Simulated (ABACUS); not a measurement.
The system is Hg.

```
Hg
1.0
     2.12432   -2.67258    0.00000
     2.12432    2.67258    0.00000
    -2.11513    0.00000    2.89220
Hg
1
Direct
  0.00000 0.00000 0.00000
```

```yaml
Program: ABACUS 3.10.1
Task: single point
Functional: PBE
Potentials_or_basis: PseudoDojo NC SR 0.4.1 PBE standard
Cutoff: 898 eV
Density_cutoff: 3592 eV
Basis: plane waves
k_mesh: 9 × 9 × 9
Occupations: fermi-dirac, width 0.05 eV
Spin: no spin polarisation
```

On this cell: pressure -0.6 GPa; band gap on the k mesh none (metal or under the smearing width).

The same run follows on a disturbed copy (cell strained at random at fixed volume):

```xyz
1
Lattice="2.0495 -2.6827 0.0124 2.1690 2.7777 -0.0082 -2.0972 -0.0584 2.8507" Properties=species:S:1:pos:R:3 pbc="T T T"
Hg   -0.0114   -0.0208   -0.0188
```

Q: What changes?

A: The energy (extrapolated to zero smearing) moves by -1.4 meV/atom; pressure -0.6 GPa; band gap on the k mesh none (metal or under the smearing width).

Stress tensor (GPa, compression positive):
```
-0.74 -0.11  0.00
-0.11 -0.43  0.01
 0.00  0.01 -0.78
```

Of two timed runs behind this (PBE single point), the shorter took 15 s of wall time and the longer 25 s, on 4 MPI ranks of AMD EPYC 9R45 (Zen 5). Launch command: `OMP_NUM_THREADS=1 mpirun -np 4 abacus > log`. The hosts were shared with other jobs, which can slow a run.
